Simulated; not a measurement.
**PtPb: convergence with smearing width**

Input of the first run (smearing width 0.3 eV); the others differ in this setting and in those tied to it:

The input input.yaml:

```yaml
crystal:
  lattice:
    - [4.26, 0.0, 0.0]
    - [-2.13, 3.6892682201, 0.0]
    - [0.0, 0.0, 5.47]
  atoms:
    - { symbol: Pb, position: [0.0, 0.0, 0.5] }
    - { symbol: Pb, position: [0.0, 0.0, 0.0] }
    - { symbol: Pt, position: [0.6666666667, 0.3333333333, 0.75] }
    - { symbol: Pt, position: [0.3333333333, 0.6666666667, 0.25] }
hamiltonian:
  xc: r2scan
  pseudopotentials: { kind: nc }
kpoints:
  mp_grid: { grid: [6, 6, 4] }
scf:
  occupations: { method: fermi_dirac, width: 0.3 }
output:
  forces: true
  stress: true
  eigenvalues: true
```

Potentials or basis: NC.

Run with:

```sh
$ dft run input.yaml --threads 2 --pin off --max-ram 5632MiB --backend cpu --events-out ev --progress --plain --runs-dir out
```

Hardware: 2 threads of Arm Neoverse V1, with other jobs on the host.

| smearing width | energy less the tightest run, at zero smearing (meV/atom) | pressure (GPa) | SCF cycles | CPU time (s) | peak memory (GiB) |
| --- | --- | --- | --- | --- | --- |
| 0.3 eV | 2.55 | 11.94 | 8 | 56 | 1.1 |
| 0.2 eV | -0.01 | 11.72 | 8 | 52 | 1.1 |
| 0.15 eV | -0.68 | 11.72 | 8 | 51 | 1.1 |
| 0.1 eV | -0.73 | 11.78 | 8 | 51 | 1.1 |
| 0.05 eV | -0.41 | 11.84 | 8 | 52 | 1.1 |
| 0.025 eV | -0.34 | 11.83 | 7 | 53 | 1.1 |
| 0.01 eV | -0.09 | 11.83 | 7 | 51 | 1.1 |
| 0.005 eV | 0.00 | 11.83 | 7 | 51 | 1.1 |

Against the tightest run, the energy stays within 1 meV/atom from 0.2 eV on; the pressure stays within 0.1 GPa from 0.1 eV on. Narrower smearing needs a denser k mesh, so at a fixed mesh the narrowest width isn't the most accurate. The tightest run that finished is the yardstick and may itself not be fully converged.

Caveat, for the tightest run too: the potentials were made for another functional, which shifts forces and pressure. The run has no spin-orbit coupling, so splittings on Pb, Pt are missing.
